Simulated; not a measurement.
# AlInSb2 (P-4m2) in the unnamed code: a series of runs

Aim: see how the results for AlInSb2 move with the level of theory and the settings. Levels: HSE06, PBE0. Tasks: relaxation of cell and atoms.

Program: the unnamed code. These are calculated values, not measurements. Logs are shortened: lines on timing, memory, paths and dates and some standing lists are left out, and cuts for length are marked.

## (1) Starting point

Symmetry: P-4m2, No. 115, tetragonal system. Conventional cell: a = 4.506 Å, b = 4.506 Å, c = 6.349 Å, α = 90.00°, β = 90.00°, γ = 90.00°. Sb (site symmetry 2mm) is surrounded by 2 Al at 2.70 Å and 2 In at 2.82 Å. In (site symmetry -4m2) has 4 Sb at 2.82 Å as nearest neighbours. Al (site symmetry -4m2) is surrounded by 4 Sb at 2.70 Å.

The cell comes from a database or a generator and needn't be the stable form of this composition.

## (2) Relaxation of cell and atoms, HSE06

Contents of input:

```
crystal:
  lattice:
    - [4.50616554, 0.0, 0.0]
    - [0.0, 4.50616554, 0.0]
    - [0.0, 0.0, 6.34882299]
  atoms:
    - { symbol: Sb, position: [0.5, 0.0, 0.76663463] }
    - { symbol: Sb, position: [0.0, 0.5, 0.23336537] }
    - { symbol: In, position: [0.5, 0.5, 0.5] }
    - { symbol: Al, position: [0.0, 0.0, 0.0] }
hamiltonian:
  xc: hse06
  pseudopotentials: { kind: paw }
kpoints:
  mp_grid: { grid: [4, 4, 4] }
scf:
  occupations: { method: fermi_dirac, width: 0.05 }
output:
  forces: true
  stress: true
  eigenvalues: true
  write_density: true
  write_potential: true
  elf: true
  volumetric_format: npy
relax:
  f_tol: 0.01
  max_steps: 40
  cell: { stress_tol: 0.05 }
```

Potentials or basis: unnamed-code PAW.

Output:

```text
GPUs: using 1 of 1 available (devices: 1).
Engine: dft, x86_64-unknown-linux-gnu
Pseudopotentials: kind: paw
Pseudopotential: Sb, paw, valence charge 15, recommended cutoff 420 eV (normal), Sb.paw
Pseudopotential: In, paw, valence charge 13, recommended cutoff 420 eV (normal), In.paw
Pseudopotential: Al, paw, valence charge 3, recommended cutoff 420 eV (normal), Al.paw
Functional definition: HSE06
  parameter a = 0.25
  parameter omega = 0.11/bohr
  exchange = pbe_x - a*pbe_x_sr(omega) + a*exact_x_sr(omega)
  correlation = pbe_c
device memory: the entry about to start is reckoned to put 1.1 GiB on a device that reports 46.9 GiB free (of which the cap on the GPU budget leaves the run 18.0 GiB)
GPU FFT provider: cuFFT
GPU libraries: cuBLAS 13.8.2, cuFFT 12.4.0, cuSOLVER 12.3.4
Crystal: 4 atoms, lattice volume = 128.916 Å³
Basis set: ecut = 420 eV, 2501 PW (Γ), exchange–correlation on 64×64×90 points (8 copies of the dense FFT grid, shifted against one another)
Bands: 28, of which v1, the nominal top of the filled ones, is band 23 counted from 1 (22 counted from 0)
Symmetry: 8 space group operations
Space group: P-4m2 (ITA 115), of the structure as read, at distance tolerance 5.1e-5 Å
k-points: 18 of 64 (time reversal used)
Non-local potential: Sb, projectors of the file, l = 0: 2, l = 1: 2, l = 2: 2, l = 3: 2
Non-local potential: In, projectors of the file, l = 0: 2, l = 1: 2, l = 2: 2, l = 3: 2
Non-local potential: Al, projectors of the file, l = 0: 2, l = 1: 2, l = 2: 1
PAW form: soft (Blöchl's): semilocal exchange-correlation on the pseudo side does not see the compensation charge
PAW frozen core: Sb, regenerated for the run's functional, and the local potential with it (the file was generated under x = pbe(κ = 0.804, μ = 0.2195149727645171), c = pbe(β = 0.06672455060314922))
PAW frozen core: In, regenerated for the run's functional, and the local potential with it (the file was generated under x = pbe(κ = 0.804, μ = 0.2195149727645171), c = pbe(β = 0.06672455060314922))
PAW frozen core: Al, regenerated for the run's functional, and the local potential with it (the file was generated under x = pbe(κ = 0.804, μ = 0.2195149727645171), c = pbe(β = 0.06672455060314922))
PAW one-centre angular grid: Sb, 590 points (default); XC on 64 Gauss nodes
PAW one-centre angular grid: In, 590 points (default); XC on 64 Gauss nodes
PAW one-centre angular grid: Al, 110 points (default); XC on 64 Gauss nodes
Initial density: superposition of atomic densities (neutral atoms: chi_scale 0, normalization atom), corrected by the library's trained network
Initial wavefunctions: pseudopotential atomic-orbital guess
GPU buffer pool allocated for 46080 grid points (all kernels)
GPU transforms: local potential and band sums: pruned to the plane-wave sphere, on 32×32×45
Functional: x = pbe(κ = 0.804, μ = 0.2195149727645171), c = pbe(β = 0.06672455060314922), warm-up for x = pbe(κ = 0.804, μ = 0.2195149727645171) + 0.25 (exact − pbe) at short range (hse, ω = 0.20786987370883472 Å⁻¹), c = pbe(β = 0.06672455060314922); HSE06 as pw.x's `hse` composes it (authors' and Libxc's form: `xc: wpbeh`)
SCF iter   1: F=—  HF=-19104.774746 eV  |F-HF|=—  |Δ(HF+E_count)|=         —  Δρ=1.61e-3  dr2=6.31e-3  ethr=1.77e-3  ⟨swp⟩=8.6  Hψ=2192  notcnv=0
preconditioner: auto → none  [insulator: Δε(μ)=0.454 eV  Ē_g=11.365 eV  σ=0.050 eV  W_gap=0.98  n_scr=28 (ndim 8)  ℏωp=16.7 eV  f_vac=0.060  D(μ)=0.02/eV (n_scr^D=0)]
iter 2 solved again at ethr=1.15e-6 eV; its pass at ethr=1.37e-5 eV (dr2=5.29e-4 eV) is discarded
SCF iter   2: F=—  HF=-19104.774940 eV  |F-HF|=—  |Δ(HF+E_count)|=   1.94e-4  Δρ=5.37e-4  dr2=5.37e-4  ethr=1.15e-6  ⟨swp⟩=2.9  Hψ=2690  notcnv=0  defer=3
[... 197 lines left out ...]
hybrid SCF converged: 2 outer / 8 inner (+0 warm-up), last move |dexx| = 1.01e-11 eV, tail = 1.05e-11 eV
Stability not checked: this state was not tested for a lower state beside it, because the functional holds exact exchange (a hybrid, or Hartree-Fock), whose exchange loop this test does not read (fock_operator; see scf.lower_state_search)
Free energy (F): -19117.942021 eV
Frozen-core exchange: fock
Harris-Foulkes:  -19117.942021 eV  (|F-HF|=3.64e-12)
Internal energy: -19117.942021 eV  (E = F + TS)
E sigma→0 (E₀):  -19117.942021 eV
Entropy (-TS):   -0.000000 eV (-0.000 meV/atom)
Fermi energy:    6.919268 eV
--- Per-component energies (eV) ---
  E_band       = -560.978354
  E_kinetic    = 679.628027
  E_local      = -5294.721023  (includes V_loc(G=0)·N_el)
  E_nonlocal   = 1103.161411
  E_hartree    = 2332.362499
  E_xc         = -424.688417
  E_vxc        = -257.111762  (∫ρ·V_xc dr)
  E_exx        = -117.120942  (= α·E_x^exact, valence–valence)
  E_paw        = -13781.398203  (= ΣΔE_a)
  E_vpaw       = -1222.418180  (= ΣTr[D̂ρ^β])
  E_aug_tail   = 0.000021  (compensation charges beyond the density's cutoff)
  E_ewald      = -3615.682397
  E_core_change = 0.517002  (= ΣΔE_core)
  E_smearing   = -0.000000  (= −TS)
  E_closure    = 0.000001  (closes the sum)
  Σ components = -19117.942021   (vs F -19117.942021, Δ=0.00e0)
--- Forces (eV/Å), atoms counted from 1 ---
  atom   1  Sb     0.00000000    -0.00000000     0.00529514
  atom   2  Sb     0.00000000    -0.00000000    -0.00529514
  atom   3  In    -0.00000000     0.00000000     0.00000000
  atom   4  Al    -0.00000000     0.00000000     0.00000000
  max |Σ_I F_I| component: 2.78e-17 eV/Å
--- Stress (GPa, compression-positive) ---
        0.011821       0.000000      -0.000000
        0.000000       0.011821       0.000000
       -0.000000       0.000000       0.008263
  P = ⅓ Tr σ = 0.0106 GPa (0.106 kbar)
--- Band table (eV; the first three rows and the last of 18) ---
  k-point 0: bands = ["-24.2984", "-24.2984", "-24.2905", "-24.2885", "-24.2800", "-24.2800", "-24.2702", "-24.2692", "-24.2634", "-24.2609", "-10.0064", "-9.9482", "-9.9482", "-9.8898", "-9.8784", "-5.3913", "-3.1856", "0.1586", "3.7915", "3.7915", "6.1993", "6.2893", "6.2893", "7.5224", "8.1389", "8.2046", "9.9970", "9.9970"]
  k-point 1: bands = ["-24.2983", "-24.2983", "-24.2902", "-24.2888", "-24.2801", "-24.2801", "-24.2701", "-24.2693", "-24.2631", "-24.2612", "-10.0070", "-9.9484", "-9.9484", "-9.8892", "-9.8784", "-5.1814", "-3.7222", "0.9774", "4.0117", "4.0117", "4.6746", "5.7295", "5.7295", "7.9797", "8.5346", "9.2246", "9.5498", "10.8320"]
  k-point 2: bands = ["-24.2982", "-24.2982", "-24.2896", "-24.2894", "-24.2802", "-24.2802", "-24.2700", "-24.2694", "-24.2626", "-24.2617", "-10.0076", "-9.9486", "-9.9486", "-9.8886", "-9.8784", "-4.6365", "-4.5172", "2.4112", "2.9866", "4.4387", "4.4387", "5.0387", "5.0387", "8.2786", "8.4914", "9.6666", "9.9984", "12.4054"]
  k-point 17: bands = ["-24.2995", "-24.2979", "-24.2860", "-24.2860", "-24.2832", "-24.2791", "-24.2670", "-24.2670", "-24.2631", "-24.2631", "-9.9916", "-9.9916", "-9.9203", "-9.8965", "-9.8790", "-3.1972", "-3.1972", "0.2646", "0.3240", "3.0603", "3.2497", "3.4159", "3.4159", "10.9288", "11.0019", "11.0019", "11.2473", "11.5460"]
--- Relaxed structure (3 steps of the walk, 3 accepted, 1 SCFs on fresh bases) ---
  F+E_penalty+E_count = -19117.94202084 eV   max|allowed force component| = 5.295e-3 eV/Å   (the final SCF, on the basis selected at the relaxed cell)
  cell:  # Å, volume = 128.2054 Å³
    - [4.511281000491696, 0.0, 1.16820942590997e-32]
    - [0.0, 4.511281000491696, 0.0]
    - [1.6459126489063516e-32, 0.0, 6.299505955706496]
  atoms:
    - { symbol: Sb, position: [0.5, 0.0, 0.7670640707510326] }
    - { symbol: Sb, position: [-9.856885848545774e-34, 0.5, 0.23293592924896736] }
    - { symbol: In, position: [0.5, 0.5, 0.49999999999999994] }
    - { symbol: Al, position: [7.239067926709768e-34, 0.0, 0.0] }
```

v_z.tsv:

```text
# z_ang	v_es[eV]	v_tot[eV]
# format = dft-planar-average/11
# xc	hse06
# density_cutoff_ev	1680
# datasets	Sb=:simpson_from_first_knot:soft:fock:shift=0	In=:simpson_from_first_knot:soft:fock:shift=0	Al=:simpson_from_first_knot:soft:fock:shift=0
# lattice	4.511281000	0.000000000	0.000000000
# lattice	0.000000000	4.511281000	0.000000000
# lattice	0.000000000	0.000000000	6.299505956
# sites	4
# site	51	2.255640500	0.000000000	4.832124682
# site	51	-0.000000000	2.255640500	1.467381274
# site	49	2.255640500	2.255640500	3.149752978
# site	13	0.000000000	0.000000000	0.000000000
0.000000	5.787099e0	-1.126759e0
0.139989	5.726088e0	-1.177784e0
0.279978	5.537496e0	-1.338992e0
0.419967	5.207408e0	-1.636642e0
0.559956	4.799274e0	-2.032060e0
0.699945	4.464447e0	-2.449759e0
[... 37 lines left out ...]
6.019528	5.537496e0	-1.338992e0
6.159517	5.726088e0	-1.177784e0
```

Run time: 78 s. Hardware: 1 × NVIDIA H100 80GB HBM3 with 2 threads of AMD EPYC 7R13 (Zen 3), shared host; peak memory 3.2 GiB.

What came out:

```yaml
Free_energy: -19117.9420 eV
Relaxed_volume: 32.05 Å³/atom
Relaxed_cell: a = 4.511 Å, b = 4.511 Å, c = 6.300 Å, α = 90.00°, β = 90.00°, γ = 90.00°
Space_group_after_relaxing_to_0.05_Å: P-4m2 (No. 115)
Energy_gained_by_relaxing: 0.4 meV/atom
Ionic_steps: 4
Pressure_after_relaxing: 0.0 GPa
Largest_force_after_relaxing: 0.005 eV/Å
Band_gap_on_the_k_mesh: 1.23 eV, direct
```

Forces on the atoms (eV/Å):
```
Sb   0.000  0.000  0.005
Sb   0.000  0.000 -0.005
In   0.000  0.000  0.000
Al   0.000  0.000  0.000
```

Step by step:
```tsv
step	energy change (eV)	largest force (eV/Å)	volume (Å³)
1	0.0000	0.0215	128.92
2	-0.0013	0.0285	127.77
3	-0.0015	0.0054	128.21
4	-0.0014	0.0053	128.21
```

Final structure:
```yaml
crystal:
  lattice:
    - [4.51128, 0.00000, 0.00000]
    - [0.00000, 4.51128, 0.00000]
    - [0.00000, 0.00000, 6.29951]
  atoms:
    - { symbol: Sb, position: [0.50000, 0.00000, 0.76706] }
    - { symbol: Sb, position: [0.00000, 0.50000, 0.23294] }
    - { symbol: In, position: [0.50000, 0.50000, 0.50000] }
    - { symbol: Al, position: [0.00000, 0.00000, 0.00000] }
```

Caveat: the plane-wave basis is chosen anew once the cell has moved, so the energies of steps on either side of that aren't comparable; spin-orbit coupling is left out, which moves the levels of the heavy elements; the PAW data sets come from PBE, with cores solved anew for the run's functional, which leaves a small shift of forces and pressure.

## (3) Relaxation of cell and atoms, PBE0

Edit input of step 2 so:

```diff
@@ -11,3 +11,3 @@
 hamiltonian:
-  xc: hse06
+  xc: pbe0
   pseudopotentials: { kind: paw }
@@ -21,6 +21,2 @@
   eigenvalues: true
-  write_density: true
-  write_potential: true
-  elf: true
-  volumetric_format: npy
 relax:
```

Potentials or basis: unnamed-code PAW.

Run time: 70 s. Hardware: 1 × NVIDIA H100 80GB HBM3 with 2 threads of AMD EPYC 7R13 (Zen 3), shared host; peak memory 3.2 GiB.

The run converged. Its results:

| Item | Value |
| --- | --- |
| Free energy | -19115.7936 eV |
| Relaxed volume | 31.97 Å³/atom |
| Relaxed cell | a = 4.506 Å, b = 4.506 Å, c = 6.297 Å, α = 90.00°, β = 90.00°, γ = 90.00° |
| Space group after relaxing (to 0.05 Å) | P-4m2 (No. 115) |
| Energy gained by relaxing | 0.5 meV/atom |
| Ionic steps | 4 |
| Pressure after relaxing | 0.0 GPa |
| Largest force after relaxing | 0.005 eV/Å |
| Band gap on the k mesh | 1.85 eV, direct |

Forces on the atoms (eV/Å):
```
Sb   0.000  0.000 -0.005
Sb   0.000  0.000  0.005
In   0.000  0.000  0.000
Al   0.000  0.000  0.000
```

Step by step:
| step | energy change (eV) | largest force (eV/Å) | volume (Å³) |
| --- | --- | --- | --- |
| 1 | 0.0000 | 0.0093 | 128.92 |
| 2 | -0.0016 | 0.0024 | 127.11 |
| 3 | -0.0022 | 0.0046 | 127.89 |
| 4 | -0.0020 | 0.0046 | 127.89 |

Final structure:
```
Sb In Al
1.0
     4.50647    0.00000    0.00000
     0.00000    4.50647    0.00000
     0.00000    0.00000    6.29737
Sb In Al
2 1 1
Direct
  0.50000 0.00000 0.76704
  0.00000 0.50000 0.23296
  0.50000 0.50000 0.50000
  0.00000 0.00000 0.00000
```

Levels at points of the mesh, in eV from the valence-band top:
```
              k point  band 19  band 20  band 21  band 22  band 23  band 24  band 25  band 26  band 27  band 28
   (0.00, 0.00, 0.00)    -2.56    -2.56    -0.07     0.00     0.00     1.85     2.49     2.54     4.35     4.35
  (0.00, 0.00, -0.50)    -3.38    -1.90    -1.90    -1.29    -1.29     2.63     2.84     4.03     4.38     6.82
  (0.00, -0.50, 0.00)    -5.07    -3.11    -2.85    -1.49    -0.91     3.21     3.87     5.85     5.90     6.02
 (0.00, -0.50, -0.50)    -5.94    -1.45    -1.03    -0.92    -0.80     1.95     2.21     4.88     4.98     5.13
 (-0.50, -0.50, 0.00)    -6.28    -2.54    -2.39    -2.39    -2.24     2.11     2.47     2.47     3.06     9.58
(-0.50, -0.50, -0.50)    -6.08    -3.33    -3.13    -2.96    -2.96     5.34     5.38     5.38     5.65     5.94
```

Caveat: the plane-wave basis is chosen anew once the cell has moved, so the energies of steps on either side of that aren't comparable; spin-orbit coupling is left out, which moves the levels of the heavy elements; the PAW data sets come from PBE, with cores solved anew for the run's functional, which leaves a small shift of forces and pressure. A k mesh can miss the band edges.
